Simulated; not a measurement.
# Au2S: from a guess to a relaxed structure, part 3 of 4

Aim: relax a trial structure of Au2S and see where it ends.

DFT PBE, scalar-relativistic, plane waves, PAW. Earlier steps stand in the parts before.

## (6) Final relaxation

The end of the coarse run is made exact in the group found at a tolerance of 0.06 Å and reduced to its primitive cell.

input.yaml reads:

```yaml
crystal:
  lattice:
    - [1.8517028317, 1.0690811283, 4.9147564294]
    - [-1.8517028317, 1.0690811283, 4.9147564294]
    - [0.0, -2.1381622567, 4.9147564294]
  atoms:
    - { symbol: S, position: [0.0057961806, 0.0057961806, 0.0057961806] }
    - { symbol: Au, position: [0.5569262944, 0.5569262944, 0.5569262944] }
    - { symbol: Au, position: [0.771276505, 0.771276505, 0.771276505] }
basis:
  ecutwfc: 420
kpoints:
  mp_grid: { grid: [12, 12, 12] }
hamiltonian:
  xc: pbe
scf:
  occupations: { method: gaussian, width: 0.1 }
output:
  forces: true
  stress: true
  eigenvalues: true
  write_density: true
  write_potential: true
  elf: true
  volumetric_format: npy
relax:
  adjacent_minimum: "off"
  f_tol: 0.01
  max_steps: 80
  cell: { stress_tol: 0.05 }
```

The run is started by

```bash
$ dft run input.yaml --threads 1 --pin off --max-ram 2560MiB --backend cpu --events-out ev --progress --plain --runs-dir out
```

What it wrote:

```text
Warning: RAYON_NUM_THREADS=1 ignored (pool sized by the plan → 1); use --threads N
basis.fft_grid_basis auto: the FFT boxes are laid along the combinations [[1, -1, 0], [0, 1, 0], [0, -1, 1]] of the cell's own vectors, 3.703, 5.360 and 3.703 Å long. The dense box has 25×36×25 points. Along the cell's own vectors, as sized, it would have 36×36×36, 2.07 times as many. Of the 6 symmetry operations that the crystal satisfies within crystal.symmetry.tolerance (time reversal apart; of a slab, those that keep its plane) the dense box along the cell's own vectors carries 6, and the one as laid loses 4 of those. basis.fft_grid_basis: typed keeps the cell's own vectors: state it where this run's energies or levels are differenced outside the engine with another run's, or held beside a run that keeps those vectors. Those combinations have planes normal to reciprocal vector 3, as the cell's own vectors have. Each planar average written beside output.write_density, output.write_potential has a row for each plane of the box: 25. The volumetric files lie along those combinations, not along the cell's own vectors: a cube or XSF file states them, and fields.json those of NumPy files.
Engine: dft, x86_64-unknown-linux-gnu
Pseudopotentials: kind: paw
Pseudopotential: S, paw, valence charge 6, recommended cutoff 420 eV (normal), S.paw
Pseudopotential: Au, paw, valence charge 19, recommended cutoff 420 eV (normal), Au.paw
Functional definition: PBE
  parameter kappa = 0.804
  parameter beta = 0.06672455060314922
  exchange = pbe_x(kappa = kappa, mu = beta*pi^2/3)
  correlation = pbe_c(beta = beta)
Crystal: 3 atoms, lattice volume = 58.376 Å³
Basis set: ecut = 420 eV, 1145 PW (Γ), FFT grids on a1−a2, a2, −a2+a3, exchange–correlation on 50×72×50 points (8 copies of the dense FFT grid, shifted against one another)
Bands: 27, of which v1, the nominal top of the filled ones, is band 22 counted from 1 (21 counted from 0)
Symmetry: 6 space group operations
Space group: R3m (ITA 160), of the structure as read, at distance tolerance 3.9e-5 Å
k-points: 189 of 1728 (time reversal used)
Non-local potential: S, projectors of the file, l = 0: 2, l = 1: 2, l = 2: 2
Non-local potential: Au, projectors of the file, l = 0: 3, l = 1: 2, l = 2: 2, l = 3: 1
PAW form: soft (Blöchl's): semilocal exchange-correlation on the pseudo side does not see the compensation charge
PAW one-centre angular grid: S, 110 points (default); XC on 64 Gauss nodes
PAW one-centre angular grid: Au, 590 points (default); XC on 64 Gauss nodes
Initial density: superposition of atomic densities (neutral atoms: chi_scale 0, normalization atom), corrected by the library's trained network
Initial wavefunctions: pseudopotential atomic-orbital guess
Functional: x = pbe(κ = 0.804, μ = 0.2195149727645171), c = pbe(β = 0.06672455060314922)
SCF iter   1: F=—  HF=-27199.788757 eV  |F-HF|=—  |Δ(HF+E_count)|=         —  Δρ=5.65e-3  dr2=2.54e-2  ethr=1.77e-3  ⟨swp⟩=5.9  Hψ=21485  notcnv=0
preconditioner: auto → Kerker (q_TF=auto, 2.603 Å⁻¹)  [metal: Δε(μ)=0.014 eV  Ē_g=9.136 eV  σ=0.100 eV  W_gap=0.08  n_scr=22 (ndim 8)  ℏωp=25.7 eV  f_vac=0.010  D(μ)=1.34/eV (n_scr^D=8)]
SCF iter   2: F=—  HF=-27199.785815 eV  |F-HF|=—  |Δ(HF+E_count)|=   2.94e-3  Δρ=2.88e-3  dr2=6.50e-3  ethr=5.77e-5  ⟨swp⟩=1.1  Hψ=6709  notcnv=0
SCF iter   3: F=—  HF=-27199.784790 eV  |F-HF|=—  |Δ(HF+E_count)|=   1.02e-3  Δρ=6.92e-4  dr2=6.08e-4  ethr=1.48e-5  ⟨swp⟩=2.1  Hψ=7305  notcnv=0
SCF iter   4: F=—  HF=-27199.784698 eV  |F-HF|=—  |Δ(HF+E_count)|=   9.24e-5  Δρ=2.73e-4  dr2=8.34e-5  ethr=1.38e-6  ⟨swp⟩=2.4  Hψ=7614  notcnv=0
SCF iter   5: F=—  HF=-27199.784668 eV  |F-HF|=—  |Δ(HF+E_count)|=   3.04e-5  Δρ=1.09e-4  dr2=9.93e-6  ethr=1.90e-7  ⟨swp⟩=2.3  Hψ=7635  notcnv=0
SCF iter   6: F=—  HF=-27199.784672 eV  |F-HF|=—  |Δ(HF+E_count)|=   4.37e-6  Δρ=4.25e-5  dr2=1.23e-6  ethr=2.26e-8  ⟨swp⟩=2.0  Hψ=7651  notcnv=0
SCF iter   7: F=—  HF=-27199.784673 eV  |F-HF|=—  |Δ(HF+E_count)|=   1.15e-6  Δρ=1.30e-5  dr2=1.09e-7  ethr=2.80e-9  ⟨swp⟩=2.0  Hψ=7651  notcnv=0
SCF iter   8: F=-27199.784673 eV  HF=-27199.784673 eV  |F-HF|=3.56e-9  |Δ(HF+E_count)|=   8.82e-8  Δρ=3.95e-6  dr2=1.22e-8  ethr=2.27e-10  ⟨swp⟩=10.8  Hψ=32976  notcnv=0
SCF 1 converged in 8 iterations: F = -27199.784673 eV  dr2 = 1.22e-8
relax step   1: F+E_penalty+E_count = -27199.78467320 eV  Δ(F+E_penalty+E_count) = +0.000e0 eV  max|allowed force component| = 1.168e-2 eV/Å  Δτ_max = 0.0000 Å  P = -0.050 GPa  Ω = 58.376 Å³  (8 SCF iters, dr2 threshold 1.00e-7 eV, accepted)
Crystal: 3 atoms, lattice volume = 58.363 Å³
Basis set: ecut = 420 eV, 1157 PW (Γ), FFT grids on a1−a2, a2, −a2+a3, exchange–correlation on 50×72×50 points (8 copies of the dense FFT grid, shifted against one another)
Initial density: handed on by an earlier stage of this run
Initial wavefunctions: those handed on with the density
iter 1 solved again at ethr=6.12e-8 eV; its pass at ethr=3.10e-3 eV (dr2=2.69e-5 eV) is discarded
SCF iter   1: F=—  HF=-27199.785340 eV  |F-HF|=—  |Δ(HF+E_count)|=         —  Δρ=3.16e-4  dr2=3.14e-5  ethr=6.12e-8  ⟨swp⟩=2.8  Hψ=28765  notcnv=0
preconditioner: auto → Kerker (q_TF=auto, 2.603 Å⁻¹)  [metal: Δε(μ)=0.017 eV  Ē_g=9.162 eV  σ=0.100 eV  W_gap=0.10  n_scr=22 (ndim 8)  ℏωp=25.7 eV  f_vac=0.009  D(μ)=1.35/eV (n_scr^D=8)]
SCF iter   2: F=—  HF=-27199.785307 eV  |F-HF|=—  |Δ(HF+E_count)|=   3.33e-5  Δρ=1.77e-4  dr2=9.21e-6  ethr=6.12e-8  ⟨swp⟩=1.0  Hψ=5103  notcnv=0
SCF iter   3: F=—  HF=-27199.785308 eV  |F-HF|=—  |Δ(HF+E_count)|=   7.17e-7  Δρ=3.38e-5  dr2=5.30e-7  ethr=2.09e-8  ⟨swp⟩=2.8  Hψ=8778  notcnv=0
SCF iter   4: F=-27199.785308 eV  HF=-27199.785308 eV  |F-HF|=2.55e-8  |Δ(HF+E_count)|=   1.97e-7  Δρ=9.47e-6  dr2=7.31e-8  ethr=6.42e-10  ⟨swp⟩=7.9  Hψ=30169  notcnv=0
SCF 2 converged in 4 iterations: F = -27199.785308 eV  dr2 = 7.31e-8
relax step   2: F+E_penalty+E_count = -27199.78530776 eV  Δ(F+E_penalty+E_count) = -6.346e-4 eV  max|allowed force component| = 6.385e-3 eV/Å  Δτ_max = 0.0013 Å  P = +0.057 GPa  Ω = 58.363 Å³  energy of the carried Pulay correction = +3.294e-6 eV  (4 SCF iters, dr2 threshold 2.82e-7 eV, accepted)
Crystal: 3 atoms, lattice volume = 58.583 Å³
iter 1 solved again at ethr=8.32e-7 eV; its pass at ethr=3.10e-3 eV (dr2=3.66e-4 eV) is discarded
SCF iter   1: F=—  HF=-27199.785720 eV  |F-HF|=—  |Δ(HF+E_count)|=         —  Δρ=9.41e-4  dr2=4.68e-4  ethr=8.32e-7  ⟨swp⟩=2.0  Hψ=28759  notcnv=0
preconditioner: auto → LDOS  [metal: Δε(μ)=0.014 eV  Ē_g=9.145 eV  σ=0.100 eV  W_gap=0.08  n_scr=22 (ndim 8)  ℏωp=25.7 eV  f_vac=0.011  D(μ)=1.29/eV (n_scr^D=8)  β→1.0]
SCF iter   2: F=—  HF=-27199.785690 eV  |F-HF|=—  |Δ(HF+E_count)|=   2.96e-5  Δρ=4.47e-4  dr2=1.66e-4  ethr=8.32e-7  ⟨swp⟩=2.0  Hψ=8321  notcnv=0
SCF iter   3: F=—  HF=-27199.785658 eV  |F-HF|=—  |Δ(HF+E_count)|=   3.27e-5  Δρ=2.41e-4  dr2=4.75e-5  ethr=3.78e-7  ⟨swp⟩=2.0  Hψ=8324  notcnv=0
SCF iter   4: F=—  HF=-27199.785616 eV  |F-HF|=—  |Δ(HF+E_count)|=   4.16e-5  Δρ=8.26e-5  dr2=4.72e-6  ethr=1.08e-7  ⟨swp⟩=2.4  Hψ=7552  notcnv=0
SCF iter   5: F=—  HF=-27199.785615 eV  |F-HF|=—  |Δ(HF+E_count)|=   1.34e-6  Δρ=1.55e-5  dr2=1.85e-7  ethr=1.07e-8  ⟨swp⟩=2.0  Hψ=7163  notcnv=0
SCF iter   6: F=-27199.785615 eV  HF=-27199.785615 eV  |F-HF|=2.18e-9  |Δ(HF+E_count)|=   5.07e-8  Δρ=2.36e-6  dr2=2.93e-9  ethr=1.23e-10  ⟨swp⟩=7.6  Hψ=29842  notcnv=0
SCF 3 converged in 6 iterations: F = -27199.785615 eV  dr2 = 2.93e-9
relax step   3: F+E_penalty+E_count = -27199.78561457 eV  Δ(F+E_penalty+E_count) = -3.068e-4 eV  max|allowed force component| = 3.396e-2 eV/Å  Δτ_max = 0.0040 Å  P = -0.146 GPa  Ω = 58.583 Å³  energy of the carried Pulay correction = -5.043e-5 eV  (6 SCF iters, dr2 threshold 5.41e-8 eV, accepted)
Crystal: 3 atoms, lattice volume = 58.467 Å³
iter 1 solved again at ethr=1.95e-7 eV; its pass at ethr=3.10e-3 eV (dr2=8.57e-5 eV) is discarded
SCF iter   1: F=—  HF=-27199.785730 eV  |F-HF|=—  |Δ(HF+E_count)|=         —  Δρ=4.62e-4  dr2=9.99e-5  ethr=1.95e-7  ⟨swp⟩=2.0  Hψ=24232  notcnv=0
preconditioner: auto → LDOS  [metal: Δε(μ)=0.009 eV  Ē_g=9.152 eV  σ=0.100 eV  W_gap=0.05  n_scr=22 (ndim 8)  ℏωp=25.7 eV  f_vac=0.012  D(μ)=1.29/eV (n_scr^D=8)  β→1.0]
SCF iter   2: F=—  HF=-27199.785697 eV  |F-HF|=—  |Δ(HF+E_count)|=   3.30e-5  Δρ=1.32e-4  dr2=1.47e-5  ethr=1.95e-7  ⟨swp⟩=2.0  Hψ=7566  notcnv=0
SCF iter   3: F=—  HF=-27199.785690 eV  |F-HF|=—  |Δ(HF+E_count)|=   7.23e-6  Δρ=6.54e-5  dr2=5.44e-6  ethr=3.35e-8  ⟨swp⟩=2.0  Hψ=8894  notcnv=0
SCF iter   4: F=—  HF=-27199.785689 eV  |F-HF|=—  |Δ(HF+E_count)|=   1.40e-6  Δρ=2.90e-5  dr2=6.81e-7  ethr=1.24e-8  ⟨swp⟩=2.1  Hψ=7196  notcnv=0
SCF iter   5: F=-27199.785688 eV  HF=-27199.785688 eV  |F-HF|=3.03e-8  |Δ(HF+E_count)|=   1.89e-7  Δρ=4.86e-6  dr2=3.54e-8  ethr=1.64e-10  ⟨swp⟩=6.3  Hψ=32882  notcnv=0
SCF 4 converged in 5 iterations: F = -27199.785688 eV  dr2 = 3.54e-8
relax step   4: F+E_penalty+E_count = -27199.78568844 eV  Δ(F+E_penalty+E_count) = -7.387e-5 eV  max|allowed force component| = 2.630e-2 eV/Å  Δτ_max = 0.0043 Å  P = +0.087 GPa  Ω = 58.467 Å³  energy of the carried Pulay correction = -2.217e-5 eV  (5 SCF iters, dr2 threshold 7.21e-8 eV, accepted)
Crystal: 3 atoms, lattice volume = 58.497 Å³
iter 1 solved again at ethr=6.36e-8 eV; its pass at ethr=3.10e-3 eV (dr2=2.80e-5 eV) is discarded
SCF iter   1: F=—  HF=-27199.785784 eV  |F-HF|=—  |Δ(HF+E_count)|=         —  Δρ=1.88e-4  dr2=1.34e-5  ethr=6.36e-8  ⟨swp⟩=2.9  Hψ=24529  notcnv=0
preconditioner: auto → LDOS  [metal: Δε(μ)=0.007 eV  Ē_g=9.149 eV  σ=0.100 eV  W_gap=0.04  n_scr=22 (ndim 8)  ℏωp=25.7 eV  f_vac=0.011  D(μ)=1.29/eV (n_scr^D=8)  β→1.0]
SCF iter   2: F=—  HF=-27199.785758 eV  |F-HF|=—  |Δ(HF+E_count)|=   2.54e-5  Δρ=7.54e-5  dr2=6.93e-6  ethr=3.05e-8  ⟨swp⟩=2.0  Hψ=8603  notcnv=0
SCF iter   3: F=—  HF=-27199.785756 eV  |F-HF|=—  |Δ(HF+E_count)|=   1.94e-6  Δρ=2.93e-5  dr2=9.39e-7  ethr=1.57e-8  ⟨swp⟩=2.1  Hψ=7678  notcnv=0
SCF iter   4: F=-27199.785756 eV  HF=-27199.785756 eV  |F-HF|=3.65e-8  |Δ(HF+E_count)|=   2.51e-7  Δρ=6.74e-6  dr2=4.41e-8  ethr=1.18e-10  ⟨swp⟩=6.3  Hψ=32852  notcnv=0
SCF 5 converged in 4 iterations: F = -27199.785756 eV  dr2 = 4.41e-8
relax step   5: F+E_penalty+E_count = -27199.78575592 eV  Δ(F+E_penalty+E_count) = -6.748e-5 eV  max|allowed force component| = 8.469e-4 eV/Å  Δτ_max = 0.0019 Å  P = -0.004 GPa  Ω = 58.497 Å³  energy of the carried Pulay correction = -2.957e-5 eV  (4 SCF iters, dr2 threshold 5.18e-8 eV, accepted)
Initial wavefunctions: pseudopotential atomic-orbital guess (no wavefunctions were taken with the density)
iter 1 solved again at ethr=4.91e-8 eV; its pass at ethr=3.10e-3 eV (dr2=2.16e-5 eV) is discarded
SCF iter   1: F=—  HF=-27199.785788 eV  |F-HF|=—  |Δ(HF+E_count)|=         —  Δρ=4.98e-5  dr2=1.53e-7  ethr=4.91e-8  ⟨swp⟩=3.0  Hψ=33482  notcnv=0
preconditioner: auto → LDOS  [metal: Δε(μ)=0.007 eV  Ē_g=9.149 eV  σ=0.100 eV  W_gap=0.04  n_scr=22 (ndim 8)  ℏωp=25.7 eV  f_vac=0.012  D(μ)=1.29/eV (n_scr^D=8)  β→1.0]
SCF iter   2: F=—  HF=-27199.785775 eV  |F-HF|=—  |Δ(HF+E_count)|=   1.32e-5  Δρ=7.38e-6  dr2=4.06e-8  ethr=3.49e-10  ⟨swp⟩=2.0  Hψ=8890  notcnv=0
SCF iter   3: F=—  HF=-27199.785775 eV  |F-HF|=—  |Δ(HF+E_count)|=   1.82e-8  Δρ=3.40e-6  dr2=1.24e-8  ethr=9.24e-11  ⟨swp⟩=2.0  Hψ=8890  notcnv=0
SCF iter   4: F=—  HF=-27199.785775 eV  |F-HF|=—  |Δ(HF+E_count)|=   3.76e-9  Δρ=8.45e-7  dr2=5.16e-10  ethr=2.82e-11  ⟨swp⟩=2.1  Hψ=7493  notcnv=0
SCF iter   5: F=-27199.785775 eV  HF=-27199.785775 eV  |F-HF|=0.00e0  |Δ(HF+E_count)|=  5.42e-10  Δρ=1.91e-7  dr2=2.65e-11  ethr=1.00e-12  ⟨swp⟩=4.0  Hψ=25546  notcnv=0
SCF 6 converged in 5 iterations: F = -27199.785775 eV  dr2 = 2.65e-11
relax step   6: F+E_penalty+E_count = -27199.78577458 eV  Δ(F+E_penalty+E_count) = -1.865e-5 eV  max|allowed force component| = 8.919e-4 eV/Å  Δτ_max = 0.0000 Å  P = -0.005 GPa  Ω = 58.497 Å³  stress off target by 8.55e-3 GPa  SCF on the basis re-selected at this cell (its energy is not comparable with the rows above)  (5 SCF iters)
basis re-selected at this cell: Δ(F+E_penalty+E_count) = -1.865e-5 eV, ΔP = -0.001 GPa vs the last step (what re-selecting the basis moved, of the pressure what is left beyond the Pulay correction that the steps carried, after the strain that the cell walked since its last selection, with what the two solves' SCF thresholds leave and, on support functions, any second-order correction that the steps lacked; it is no measure of the basis error at this ecutwfc). This SCF's stress stands 8.55e-3 GPa from its target on what of the cell is left free (relax.cell.stress_tol is 5.00e-2 GPa) and its largest allowed force component is 8.92e-4 eV/Å (relax.f_tol is 1.00e-2 eV/Å): within both
SCF converged after 5 iterations
Free energy (F): -27199.785775 eV
Harris-Foulkes:  -27199.785775 eV  (|F-HF|=0.00e0)
Internal energy: -27199.779310 eV  (E = F + TS)
E sigma→0 (E₀):  -27199.782542 eV
Entropy (-TS):   -0.006465 eV (-2.155 meV/atom)
Fermi energy:    13.753386 eV
--- Per-component energies (eV) ---
  E_band       = -625.316883
  E_kinetic    = 1312.861353
  E_local      = -4812.094959  (includes V_loc(G=0)·N_el)
  E_nonlocal   = 177.928336
  E_hartree    = 2029.640182
  E_xc         = -550.916410
  E_vxc        = -634.932608  (∫ρ·V_xc dr)
  E_paw        = -20013.781283  (= ΣΔE_a)
  E_vpaw       = -728.362317  (= ΣTr[D̂ρ^β])
  E_aug_tail   = 0.002846  (compensation charges beyond the density's cutoff)
  E_ewald      = -5343.419375
  E_smearing   = -0.006465  (= −TS)
  E_closure    = 0.000000  (closes the sum)
  Σ components = -27199.785775   (vs F -27199.785775, Δ=0.00e0)
--- Forces (eV/Å), atoms counted from 1 ---
  atom   1  S      0.00000000    -0.00000000     0.00073386
  atom   2  Au     0.00000000     0.00000000    -0.00089206
  atom   3  Au     0.00000000    -0.00000000     0.00015760
  max |Σ_I F_I| component: 5.99e-7 eV/Å
--- Stress (GPa, compression-positive) ---
       -0.008554      -0.000000       0.000000
       -0.000000      -0.008554      -0.000000
        0.000000      -0.000000       0.001983
  P = ⅓ Tr σ = -0.0050 GPa (-0.050 kbar)
--- Band table (eV; the first three rows and the last of 189) ---
  k-point 0: bands = ["-91.7491", "-91.3985", "-43.2190", "-43.1892", "-43.1892", "-42.9064", "-42.8180", "-42.8180", "-0.2155", "7.4933", "8.2554", "8.2554", "9.0135", "9.0168", "9.0168", "10.0248", "10.0419", "10.0419", "10.7686", "10.7686", "11.4589", "14.0401", "14.0401", "18.3180", "20.4176", "22.3513", "22.3513"]
  k-point 1: bands = ["-91.7491", "-91.3985", "-43.2188", "-43.1899", "-43.1894", "-42.9064", "-42.8181", "-42.8180", "-0.1651", "7.5088", "8.1047", "8.2673", "8.8510", "9.0400", "9.2341", "9.7363", "10.0476", "10.3495", "10.7750", "10.8606", "11.5688", "13.8364", "14.0177", "18.5708", "20.1005", "21.6486", "22.3478"]
  k-point 2: bands = ["-91.7490", "-91.3985", "-43.2184", "-43.1920", "-43.1899", "-42.9064", "-42.8183", "-42.8180", "-0.0244", "7.4920", "7.8492", "8.3031", "8.8000", "9.0917", "9.2339", "9.7289", "10.0846", "10.4519", "10.7768", "11.1012", "11.9348", "13.4155", "13.9735", "18.7456", "19.3205", "20.9346", "21.7692"]
  k-point 188: bands = ["-91.7490", "-91.3985", "-43.2119", "-43.1895", "-43.1895", "-42.9137", "-42.8177", "-42.8177", "0.0070", "6.1780", "8.0105", "8.0105", "8.3302", "8.9373", "8.9373", "10.4126", "10.4126", "11.1261", "11.1261", "11.3601", "13.6670", "13.6670", "14.0205", "15.2361", "21.0194", "21.0194", "22.1825"]
--- Relaxed structure (5 steps of the walk, 5 accepted, 1 SCFs on fresh bases) ---
  F+E_penalty+E_count = -27199.78577458 eV   max|allowed force component| = 8.919e-4 eV/Å   (the final SCF, on the basis selected at the relaxed cell)
  cell:  # Å, volume = 58.4973 Å³
    - [1.8661283056801372, 1.0774096796103634, 4.849113264480499]
    - [-1.8661283056801372, 1.0774096796103634, 4.849113264480499]
    - [5.453868616528294e-33, -2.1548193592700593, 4.849113264469538]
  atoms:
    - { symbol: S, position: [0.005764757440737582, 0.005764757440737582, 0.005764757440737582] }
    - { symbol: Au, position: [0.5571268406826404, 0.5571268406826404, 0.5571268406826403] }
    - { symbol: Au, position: [0.771107381876622, 0.771107381876622, 0.771107381876622] }
```

It took 78 s on 1 thread of INTEL XEON PLATINUM 8581C at 2.10GHz (Emerald Rapids), shared host; peak memory 0.63 GiB.

The steps of the relaxation:

```
step  E - E(step 1) (eV/cell)  largest force component (eV/Å)  pressure (GPa)  volume (Å³)
   1                   0.0000                          0.0117           -0.05        58.38
   2                  -0.0006                          0.0064            0.06        58.36
   3                  -0.0009                          0.0340           -0.15        58.58
   4                  -0.0010                          0.0263            0.09        58.47
   5                  -0.0011                          0.0008            0.00        58.50
   6                  -0.0011                          0.0009           -0.01        58.50
```

Step 1 is the start. Step 6 repeats the geometry before it on a plane-wave basis chosen anew for that cell, so its energy need not be comparable with the rows above.

Lengths and angles in the start's conventional setting:

|  | before | after | change |
| --- | --- | --- | --- |
| a (Å) | 3.703 | 3.732 | +0.8 % |
| b (Å) | 3.703 | 3.732 | +0.8 % |
| c (Å) | 14.744 | 14.547 | -1.3 % |
| volume (Å³/atom) | 19.46 | 19.50 | +0.2 % |
| shortest distance (Å) | 2.587 | 2.589 | +0.1 % |
| space group (0.01 Å) | R3m | R3m | same |

Forces and stress were held to the start's 6 operations: a distortion of lower symmetry was not tested.

The maps below are laid out on this run's own conventional cell (a, b, c = 3.732, 3.732, 14.547 Å).

Density in a lattice plane of the grid's cell (edges 3.73 and 14.55 Å, at 0.000 of the third edge), which holds S and Au.

Ten even steps from '0' (0.03 e/Å³) to '9' (13.87 e/Å³):
```
000000
000000
000000
620002
820002
000000
000000
310001
930003
100000
000000
000000
000000
000000
000000
000000
000000
000000
000000
000000
```
Columns run along the first of these edges and rows up along the second, over one cell in 6 and 20 even steps from the bottom left corner. Atoms in the plane (fractional): S at (0.00, 0.01), Au at (1.00, 0.56), Au at (0.00, 0.77).

ELF in the same plane.

Values, 12 rows by 6 columns:
```
0.36 0.22 0.20 0.29 0.20 0.22
0.42 0.30 0.23 0.24 0.23 0.30
0.67 0.52 0.21 0.16 0.21 0.52
0.14 0.15 0.49 0.72 0.49 0.15
0.64 0.50 0.20 0.12 0.20 0.50
0.47 0.33 0.23 0.20 0.23 0.33
0.06 0.10 0.21 0.24 0.21 0.10
0.01 0.09 0.49 0.68 0.49 0.09
0.04 0.10 0.20 0.24 0.20 0.10
0.04 0.10 0.23 0.27 0.23 0.10
0.56 0.37 0.21 0.31 0.21 0.37
0.01 0.81 0.50 0.09 0.50 0.82
```
Columns run along the first of these edges and rows up along the second, over one cell in 6 and 12 even steps from the bottom left corner. Atoms in the plane (fractional): S at (0.00, 0.01), Au at (1.00, 0.56), Au at (0.00, 0.77).

Both are smooth fields of the valence electrons: close to the nuclei they are not physical.

The highest ELF values outside the cores: 0.86 in the shell around S, 0.7 Å from S.

## (7) Changed: symmetry.detect false, occupations.method tetrahedron_uncorrected, width left out

input.yaml reads:

```yaml
crystal:
  lattice:
    - [1.8661283057, 1.0774096796, 4.8491132645]
    - [-1.8661283057, 1.0774096796, 4.8491132645]
    - [0.0, -2.1548193593, 4.8491132645]
  atoms:
    - { symbol: S, position: [0.0057647574, 0.0057647574, 0.0057647574] }
    - { symbol: Au, position: [0.5571268407, 0.5571268407, 0.5571268407] }
    - { symbol: Au, position: [0.7711073819, 0.7711073819, 0.7711073819] }
  symmetry: { detect: false }
basis:
  ecutwfc: 420
kpoints:
  mp_grid: { grid: [12, 12, 12] }
hamiltonian:
  xc: pbe
scf:
  occupations: { method: tetrahedron_uncorrected }
output:
  forces: true
  eigenvalues: true
  stress: true
```

The run is started by

```bash
$ dft run input.yaml --threads 1 --pin off --max-ram 2560MiB --backend cpu --events-out ev --progress --plain --runs-dir out
```

What it wrote (excerpt; [...] marks lines left out):

```text
Warning: RAYON_NUM_THREADS=1 ignored (pool sized by the plan → 1); use --threads N
[...]
Pseudopotentials: kind: paw
Pseudopotential: S, paw, valence charge 6, recommended cutoff 420 eV (normal), S.paw
Pseudopotential: Au, paw, valence charge 19, recommended cutoff 420 eV (normal), Au.paw
Functional definition: PBE
[...]
Crystal: 3 atoms, lattice volume = 58.497 Å³
[...]
Fermi energy:    13.770031 eV
[...]
--- Forces (eV/Å), atoms counted from 1 ---
  atom   1  S     -0.00000003     0.00000022     0.00945171
  atom   2  Au     0.00000002    -0.00000004    -0.00445710
  atom   3  Au     0.00000000    -0.00000001    -0.00501304
[...]
--- Stress (GPa, compression-positive) ---
        0.000076       0.000000       0.000000
        0.000000       0.000077      -0.000000
        0.000000      -0.000000       0.006534
  P = ⅓ Tr σ = 0.0022 GPa (0.022 kbar)
--- Band table (eV; the first three rows and the last of 868) ---
[... band rows left out ...]
[...]
```

It took 55 s on 1 thread of INTEL XEON PLATINUM 8581C at 2.10GHz (Emerald Rapids), shared host; peak memory 1.3 GiB.

```tsv
run	ending	energy change	pressure (GPa)	gap (eV)	force (eV/Å)	cycles	time
step 6	converged	0	0.0	0.00	0.00	-	78 s
variant	converged	+2.8 meV/atom (σ→0)	0.0	0.00	0.01	8	55 s
```

Changing the use of symmetry and smearing moves the energy by +2.8 meV/atom (σ→0 values).

(Part 3 of 4 ends here.)
